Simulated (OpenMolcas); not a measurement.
# Au⁶⁺ among point charges: CASSCF and CASPT2 levels and susceptibility

Aim: the splitting of the states of Au⁶⁺ in the field of 6 point charges, its lowest levels with spin-orbit coupling and its magnetic susceptibility.

Program: OpenMolcas 26.06. Level of theory: state-averaged CASSCF and CASPT2, spin-orbit coupling by RASSI with atomic mean-field integrals. These are calculated values, not measurements, unless marked.

**1. The system**

| Item | Value |
| --- | --- |
| Species | Au⁶⁺ (gold, Z = 79, 73 electrons) |
| Basis | ANO-RCC-VDZP [7s6p4d2f], 59 functions |
| Scalar Hamiltonian | DKH2, point nucleus |
| Inactive shells | 1s 2s 2p 3s 3p 3d 4s 4p 4d 4f 5s 5p |
| Active space | 5 electrons in 5 orbitals (5d) |
| Some configurations of this space | 5d⁵ |
| Orbitals | optimised for each spin and parity, averaged over all roots |

Outer shells as boxes (Hund's rule):

5d5
```
5d [↑ ][↑ ][↑ ][↑ ][↑ ]
```

The ion sits among 6 point charges of -1.7 e arranged as a tetragonal octahedron (D4h), 1.94 Å from the ion, with the axial distance 1.862 Å.

Each step is its own input file, run in one work folder so that later steps find the files of earlier ones. Labels, J, g values, rates, χT and fits are worked out afterwards by a script from the matrices that RASSI stores. The input lists half of the charges; inversion (Group=XYZ) makes the rest.

**2. One- and two-electron integrals**

a.inp reads:

```
&GATEWAY
Coord
1

Au 0.0 0.0 0.0
Basis=ANO-RCC-VDZP
Group=XYZ
NoMove
AngMom=0.0 0.0 0.0
AMFI
XField
3 Angstrom 0
1.940000 0.000000 0.000000 -1.700000
0.000000 1.940000 0.000000 -1.700000
0.000000 0.000000 1.862400 -1.700000
&SEWARD
```

Started as:

```console
OMP_NUM_THREADS=1 MOLCAS_MEM=1689 MOLCAS_PROJECT=a pymolcas a.inp > a.log
```

The log of the run:

```text
Basis set label: AU.ANO-RCC...7S6P4D2F.

      Electronic valence basis set:
      ------------------
      Associated Effective Charge  79.000000 au
      Associated Actual Charge     79.000000 au
      Nuclear Model: Point charge

      Shell  nPrim  nBasis  Cartesian Spherical Contaminant
         s      24       7        X
         p      21       6        X
         d      15       4                 X
         f      11       2                 X
                  Relativistic Douglas-Kroll-Hess integrals:
                    - DKH order of Hamiltonian: 2
                    - DKH order of Properties : 0
                  Atomic mean-field integrals
```

**3. CASSCF: sextets of even parity, 1 root**

a.inp reads:

```
&RASSCF
FileOrb=start.orb
Symmetry=1
Spin=6
nActEl=5 0 0
Inactive=15 19
Ras2=5 0
CIRoot=1 1 1
SDav=1
CIMx=300
Iter=120 100
PrWF=0.3
OrbListing=Nothing
MaxOrb=0
>>> COPY $Project.JobIph JOB001
```

start.orb holds the contracted functions of the basis, ordered by shell, or the orbitals of the step before.

The log of the run:

```text
Wave function specifications:
      -----------------------------

      Number of closed shell electrons          68
      Number of electrons in active shells       5
      Max number of holes in RAS1 space          0
      Max nr of electrons in RAS3 space          0
      Number of inactive orbitals               34
      Number of active orbitals                  5
      Number of secondary orbitals              20
      Spin quantum number                      2.5
      State symmetry                             1
Orbital specifications:
      -----------------------

      Symmetry species                           1   2
                                                ag  au
      Frozen orbitals                            0   0
      Inactive orbitals                         15  19
      Active orbitals                            5   0
      RAS1 orbitals                              0   0
      RAS2 orbitals                              5   0
      RAS3 orbitals                              0   0
      Secondary orbitals                         7  13
      Deleted orbitals                           0   0
      Number of basis functions                 27  32
      Number of CSFs                             1
      Number of root(s) required                 1
      Iter CI   SX   CI       RASSCF       Energy    max ROT     max BLB   max BLB  Level Ln srch  Step   QN
          iter iter root      energy       change     param      element    value   shift minimum  type update
 Nr of preliminary CI iterations:   1
      Total energies have been shifted. Add               -19000.00 au
        1   1    7    1    -0.88835530    0.00E+00   2.39E-01*  18  25 1  6.80E-01*  0.00   0.00    SX    NO
        2   1    6    1    -1.84245452   -9.54E-01*  3.84E-02   11  27 2 -1.28E-01*  0.00   0.00    SX    NO
        3   1    5    1    -1.87036705   -2.79E-02*  1.22E-03    7  23 2  1.25E-02*  0.00   0.00    SX    NO
        4   1    5    1    -1.87045195   -8.49E-05*  2.50E-04   17  23 2  1.77E-03*  0.00   0.00    SX    NO
        5   1    4    1    -1.87045424   -2.29E-06*  9.20E-05   10  26 2  3.96E-04*  0.00   0.79    QN   YES
        6   1    3    1    -1.87045445   -2.07E-07*  1.59E-06   17  23 2  1.24E-05   0.00   1.01    QN   YES
        7   1    2    1    -1.87045445   -2.15E-10   1.79E-07   17  20 2 -1.28E-06   0.00   1.07    QN   YES
      Convergence after  7 iterations
        8   1    2    1    -1.87045445    0.00E+00   1.79E-07   19  25 2 -3.83E-08   0.00   1.07    QN   YES
      Natural orbitals and occupation numbers for root  1
      sym 1:   1.000000   1.000000   1.000000   1.000000   1.000000
::    RASSCF root number  1 Total energy: -19001.87045445
```

**4. CASSCF: quartets of even parity, 24 roots**

a.inp reads:

```
&RASSCF
FileOrb=start.orb
Symmetry=1
Spin=4
nActEl=5 0 0
Inactive=15 19
Ras2=5 0
CIRoot=24 24 1
SDav=24
CIMx=300
Iter=120 100
PrWF=0.3
OrbListing=Nothing
MaxOrb=0
>>> COPY $Project.JobIph JOB002
```

The log of the run, cut to the lines that bear on the results:

```text
[...]
      Number of active orbitals                  5
[...]
      Spin quantum number                      1.5
[...]
      Active orbitals                            5   0
[...]
      Number of CSFs                            24
      Number of root(s) required                24
[...]
      Convergence after  7 iterations
[...]
      Natural orbitals and occupation numbers for root  1
      sym 1:   0.988329   1.011605   0.142817   1.857075   1.000173
      Natural orbitals and occupation numbers for root  2
      sym 1:   0.988329   1.857075   0.142817   1.011605   1.000173
      Natural orbitals and occupation numbers for root  3
      sym 1:   1.836976   1.000000   1.000000   1.000000   0.163024
::    RASSCF root number  1 Total energy: -19001.74119788
::    RASSCF root number  2 Total energy: -19001.74119788
::    RASSCF root number  3 Total energy: -19001.73844749
[...]
::    RASSCF root number 21 Total energy: -19001.62513035
::    RASSCF root number 22 Total energy: -19001.62118941
::    RASSCF root number 23 Total energy: -19001.62118941
::    RASSCF root number 24 Total energy: -19001.61331127
```

**5. CASSCF: doublets of even parity, 75 roots**

a.inp reads:

```
&RASSCF
FileOrb=start.orb
Symmetry=1
Spin=2
nActEl=5 0 0
Inactive=15 19
Ras2=5 0
CIRoot=75 75 1
SDav=75
CIMx=300
Iter=120 100
PrWF=0.3
OrbListing=Nothing
MaxOrb=0
>>> COPY $Project.JobIph JOB003
```

Started as:

```console
OMP_NUM_THREADS=1 MOLCAS_MEM=1689 MOLCAS_PROJECT=a pymolcas a.inp > a.log
```

The log of the run, cut to the lines that bear on the results:

```text
[...]
      Number of active orbitals                  5
[...]
      Spin quantum number                      0.5
[...]
      Active orbitals                            5   0
[...]
      Number of CSFs                            75
      Number of root(s) required                75
[...]
      Convergence after  6 iterations
[...]
      Natural orbitals and occupation numbers for root  1
      sym 1:   1.750476   1.088993   0.261749   1.763762   0.135019
      Natural orbitals and occupation numbers for root  2
      sym 1:   1.088993   1.763762   0.135019   1.750476   0.261749
      Natural orbitals and occupation numbers for root  3
      sym 1:   1.113573   1.708702   0.144859   1.708702   0.324164
::    RASSCF root number  1 Total energy: -19001.68678548
::    RASSCF root number  2 Total energy: -19001.68678548
::    RASSCF root number  3 Total energy: -19001.68431917
[...]
::    RASSCF root number 27 Total energy: -19001.61778965
::    RASSCF root number 28 Total energy: -19001.61380624
::    RASSCF root number 29 Total energy: -19001.61380624
::    RASSCF root number 30 Total energy: -19001.61285298
```

**6. State interaction with spin-orbit coupling**

a.inp reads:

```
&RASSI
NrOfJobIphs=3 1 24 75
1
1 2 3 4 5 6 7 8 9 10 11 12 13 14 15 16 17 18 19 20 21 22 23 24
1 2 3 4 5 6 7 8 9 10 11 12 13 14 15 16 17 18 19 20 21 22 23 24 25 26 27
28 29 30 31 32 33 34 35 36 37 38 39 40 41 42 43 44 45 46 47 48 49 50 51
52 53 54 55 56 57 58 59 60 61 62 63 64 65 66 67 68 69 70 71 72 73 74 75
IphNames
JOB001
JOB002
JOB003
EJob
SpinOrbit
DIPRint=1.0
SOCoupling=1000.0
Subsets=2
Property=9
'ANGMOM' 1 'ANGMOM' 2 'ANGMOM' 3 'MLTPL  1' 1 'MLTPL  1' 2 'MLTPL  1' 3
'AMFI' 1 'AMFI' 2 'AMFI' 3
SOProperty=3
'ANGMOM' 1 'ANGMOM' 2 'ANGMOM' 3
```

The log of the run:

```text
SPIN-FREE ENERGIES:
  (Shifted by EMIN (a.u.) =     -19001.8704544480)

 SF State       Relative EMIN(au)   Rel lowest level(eV)    D:o, cm**(-1)      L_eff

     1             0.0000000000        0.0000000000              0.0000         0.0
     2             0.1292565682        3.5172504009          28368.5376         3.4
     3             0.1292565682        3.5172504009          28368.5376         3.4
     4             0.1320069614        3.5920924145          28972.1792         3.5
     5             0.1393250016        3.7912264317          30578.3034         3.9
     6             0.1434930886        3.9046458569          31493.0927         4.0
     7             0.1434930886        3.9046458569          31493.0927         4.0
     8             0.1456491393        3.9633149871          31966.2912         4.0
     9             0.1461439888        3.9767805270          32074.8981         4.0
    10             0.1464044243        3.9838673374          32132.0571         4.0
    11             0.1705040143        4.6396505908          37421.3057         2.2
    12             0.1740270425        4.7355170694          38194.5210         2.1
    13             0.1740270425        4.7355170694          38194.5210         2.1
    14             0.1780767121        4.8457141933          39083.3207         2.0
    15             0.1797741236        4.8919031144          39455.8595         2.0
    26             0.1836689637        4.9978871113          40310.6781         5.2
    27             0.1836689637        4.9978871113          40310.6781         5.2
    16             0.1843816536        5.0172803938          40467.0955         2.1
    28             0.1861352761        5.0649988912          40851.9711         5.2
    18             0.1870811475        5.0907373650          41059.5659         2.1
    17             0.1870811475        5.0907373650          41059.5659         2.1
    29             0.1967232155        5.3531113993          43175.7552         5.5
    30             0.1976087086        5.3772068966          43370.0985         5.7
    31             0.1976087086        5.3772068966          43370.0985         5.7
    32             0.1990316938        5.4159282952          43682.4076         5.8
    33             0.2012197778        5.4754690941          44162.6366         5.6
    34             0.2012197778        5.4754690941          44162.6366         5.6
    35             0.2029823772        5.5234318678          44549.4824         5.7
    36             0.2050386280        5.5793853021          45000.7773         5.8
    37             0.2061754446        5.6103196582          45250.2797         5.9
    38             0.2099871871        5.7140424559          46086.8605         6.0
    39             0.2229493795        6.0667616776          48931.7329         4.1
    40             0.2229493795        6.0667616776          48931.7329         4.1
    41             0.2254842394        6.1357387296          49488.0703         3.9
    42             0.2295926284        6.2475336903          50389.7575         3.3
    43             0.2295973421        6.2476619581          50390.7920         3.2
    44             0.2325252720        6.3273349885          51033.3984         3.7
    45             0.2385804385        6.4921044617          52362.3538         3.6
    46             0.2385804385        6.4921044617          52362.3538         3.6
    47             0.2420638883        6.5868939620          53126.8827         3.7
Eigenvalues of complex Hamiltonian:
   -----------------------------------
  (Shifted by EMIN (a.u.) =     -19001.8704544480)

 SO State       Relative EMIN(au)   Rel lowest level(eV)    D:o, cm**(-1)     J-value

     1            -0.0358730676        0.0000000000              0.0000         1.8
     2            -0.0358730676        0.0000000000              0.0000         1.8
     3            -0.0350124349        0.0234190108            188.8871         1.5
     4            -0.0350124349        0.0234190108            188.8871         1.5
     5            -0.0342232019        0.0448951328            362.1037         2.5
     6            -0.0342232019        0.0448951328            362.1037         2.5
     7             0.0496602687        2.3274806533          18772.3975         2.1
     8             0.0496602687        2.3274806533          18772.3975         2.1
     9             0.0644476661        2.7298662339          22017.8561         1.7
    10             0.0644476661        2.7298662339          22017.8561         1.7
    11             0.0705277182        2.8953128811          23352.2733         2.5
    12             0.0705277182        2.8953128811          23352.2733         2.5
    13             0.0959220367        3.5863274902          28925.6819         3.0
    14             0.0959220367        3.5863274902          28925.6819         3.0
    15             0.0975442173        3.6304692720          29281.7094         2.6
    16             0.0975442173        3.6304692720          29281.7094         2.6
    17             0.0989805777        3.6695546307          29596.9541         2.9
    18             0.0989805777        3.6695546307          29596.9541         2.9
    19             0.0997049627        3.6892661492          29755.9382         2.6
    20             0.0997049627        3.6892661492          29755.9382         2.6
    21             0.1016926020        3.7433525704          30192.1746         3.0
    22             0.1016926020        3.7433525704          30192.1746         3.0
    23             0.1051059078        3.8362333537          30941.3087         3.5
    24             0.1051059078        3.8362333537          30941.3087         3.5
    25             0.1093576266        3.9519285160          31874.4531         3.2
    26             0.1093576266        3.9519285160          31874.4531         3.2
    27             0.1111626571        4.0010458992          32270.6115         4.1
    28             0.1111626571        4.0010458992          32270.6115         4.1
    29             0.1112327786        4.0029540008          32286.0014         3.3
    30             0.1112327786        4.0029540008          32286.0014         3.3
    31             0.1142913043        4.0861807241          32957.2702         3.5
    32             0.1142913043        4.0861807241          32957.2702         3.5
    33             0.1151746002        4.1102164303          33151.1312         4.2
    34             0.1151746002        4.1102164303          33151.1312         4.2
    35             0.1170374008        4.1609058193          33559.9687         4.3
    36             0.1170374008        4.1609058193          33559.9687         4.3
    37             0.1189419420        4.2127310237          33977.9672         3.1
    38             0.1189419420        4.2127310237          33977.9672         3.1
    39             0.1198493762        4.2374235661          34177.1260         3.1
    40             0.1198493762        4.2374235661          34177.1260         3.1
    41             0.1223185056        4.3046120001          34719.0372         3.3
Weights of the five most important spin-orbit-free states for each spin-orbit state.

 SO State  Total energy (au)           Spin-free states, spin, and weights
 -------------------------------------------------------------------------------------------------------
    1        -0.035873       1 2.5  0.7610   17 1.5  0.0323   18 1.5  0.0323    3 1.5  0.0312    2 1.5  0.0312
    2        -0.035873       1 2.5  0.7610   17 1.5  0.0323   18 1.5  0.0323    3 1.5  0.0312    2 1.5  0.0312
    3        -0.035012       1 2.5  0.7817   17 1.5  0.0376   18 1.5  0.0376    3 1.5  0.0322    2 1.5  0.0322
    4        -0.035012       1 2.5  0.7817   17 1.5  0.0376   18 1.5  0.0376    3 1.5  0.0322    2 1.5  0.0322
    5        -0.034223       1 2.5  0.7943   16 1.5  0.0644    4 1.5  0.0386   18 1.5  0.0251   17 1.5  0.0251
    6        -0.034223       1 2.5  0.7943   16 1.5  0.0644    4 1.5  0.0386   18 1.5  0.0251   17 1.5  0.0251
    7         0.049660       1 2.5  0.1207    4 1.5  0.0604    2 1.5  0.0591    3 1.5  0.0591    5 1.5  0.0526
    8         0.049660       1 2.5  0.1207    4 1.5  0.0604    2 1.5  0.0591    3 1.5  0.0591    5 1.5  0.0526
    9         0.064448      11 1.5  0.0919    1 2.5  0.0885   43 0.5  0.0879    2 1.5  0.0595    3 1.5  0.0595
   10         0.064448      11 1.5  0.0919    1 2.5  0.0885   43 0.5  0.0879    2 1.5  0.0595    3 1.5  0.0595
   11         0.070528      42 0.5  0.0853    1 2.5  0.0690    9 1.5  0.0641    3 1.5  0.0637    2 1.5  0.0637
   12         0.070528      42 0.5  0.0853    1 2.5  0.0690    9 1.5  0.0641    3 1.5  0.0637    2 1.5  0.0637
```

These steps: 23 s of run time, 1 thread, shared host.

Spin-free states, with their symmetry labels:

```
state  degeneracy  E (cm-1)  free-ion L (%)
  6A1           1         0         S (100)
   4E           2     28369          G (72)
  4A2           1     28972          G (74)
  4B2           1     30578          G (90)
   4E           2     31493          G (97)
  4B1           1     31966         G (100)
  4A1           1     32075         G (100)
  4A1           1     32132         G (100)
  4B2           1     37421          D (86)
   4E           2     38195          D (86)
  4B1           1     39083          D (99)
  4A1           1     39456         D (100)
   2E           2     40311          I (57)
  4A2           1     40467          P (75)
  2B2           1     40852          I (60)
   4E           2     41060          P (68)
  2B1           1     43176          I (77)
   2E           2     43370          I (80)
  2A2           1     43682          I (83)
   2E           2     44163          I (81)
  2B2           1     44549          I (84)
  2A1           1     45001          I (89)
  2B1           1     45250          I (92)
  2A1           1     46087         I (100)
```

With spin-orbit coupling:

| E (cm-1) | Degeneracy | Label | 2S+1 | g |
| --- | --- | --- | --- | --- |
| 0.0 | 2 | E3/2 | 6 | 0.52 3.99 3.99 |
| 188.9 | 2 | E3/2 | 6 | 4.03 4.03 4.34 |
| 362.1 | 2 | E1/2 | 6 | 1.91 5.72 5.72 |
| 18772 | 2 | E3/2 | 4 | 1.65 2.13 2.13 |
| 22018 | 2 | E3/2 | 4 | 2.38 2.38 3.24 |
| 23352 | 2 | E1/2 | 4 | 1.66 2.90 2.90 |
| 28926 | 2 | E1/2 | 4 | 1.36 1.36 3.10 |
| 29282 | 2 | E3/2 | 4 | 1.17 1.17 1.43 |
| 29597 | 2 | E1/2 | 4 | 1.53 1.53 4.14 |
| 29756 | 2 | E3/2 | 4 | 0.15 2.93 2.93 |
| 30192 | 2 | E3/2 | 4 | 0.27 2.09 2.09 |
| 30941 | 2 | E1/2 | 4 | 1.69 3.48 3.48 |
| 31874 | 2 | E3/2 | 4 | 0.31 0.31 1.07 |
| 32271 | 2 | E3/2 | 4 | 1.60 1.60 5.22 |
| 32286 | 2 | E1/2 | 4 | 0.55 0.63 0.63 |
| 32957 | 2 | E1/2 | 4 | 2.96 4.17 4.17 |
| 33151 | 2 | E1/2 | 4 | 1.07 4.08 4.08 |
| 33560 | 2 | E3/2 | 4 | 0.84 0.84 3.19 |
| 33978 | 2 | E1/2 | 4 | 1.16 1.16 1.92 |
| 34177 | 2 | E3/2 | 4 | 0.97 0.97 3.18 |
| 34719 | 2 | E1/2 | 4 | 0.37 0.37 2.96 |
| 34913 | 2 | E3/2 | 4 | 0.91 0.91 2.03 |
| 35100 | 2 | E1/2 | 4 | 1.56 1.56 3.52 |
| 35438 | 2 | E3/2 | 4 | 2.37 4.04 4.04 |

The table of states holds 24 of 76 computed; the rest, higher up, is left out. Principal g values are given for doublets only; a zero marks a field direction without first-order Zeeman splitting.

Powder χT (cm³ K/mol): 1.04 at 2 K, 1.09 at 5 K, 1.18 at 10 K, 1.35 at 20 K, 1.86 at 50 K, 2.59 at 100 K, 3.07 at 150 K, 3.36 at 200 K, 3.53 at 250 K, 3.63 at 300 K.

Orbitals of the lowest block (energies include the constant potential of the surroundings):

```
shell     space  energy (hartree)  mean occupation  ⟨r²⟩ (bohr²)
   1s  inactive        -2976.4415            2.000      0.000362
   2s  inactive         -531.5622            2.000       0.00591
   2p  inactive         -462.0763            6.000       0.00497
   3s  inactive         -128.3462            2.000        0.0385
   3p  inactive         -107.7165            6.000        0.0394
   3d  inactive          -84.5030           10.000        0.0329
   4s  inactive          -29.5558            2.000         0.187
   4p  inactive          -22.6319            6.000         0.212
   4d  inactive          -13.9119           10.000         0.242
   4f  inactive           -4.2507           14.000         0.293
   5s  inactive           -5.0319            2.000         0.974
   5p  inactive           -3.0112            6.000          1.22
   5d      RAS2                              5.000          1.90
```

(Part 1 of 2 ends here.)

Of two timed runs behind this, the shorter took 6.9 s of wall time and the longer 23 s, on one thread (processor not recorded).
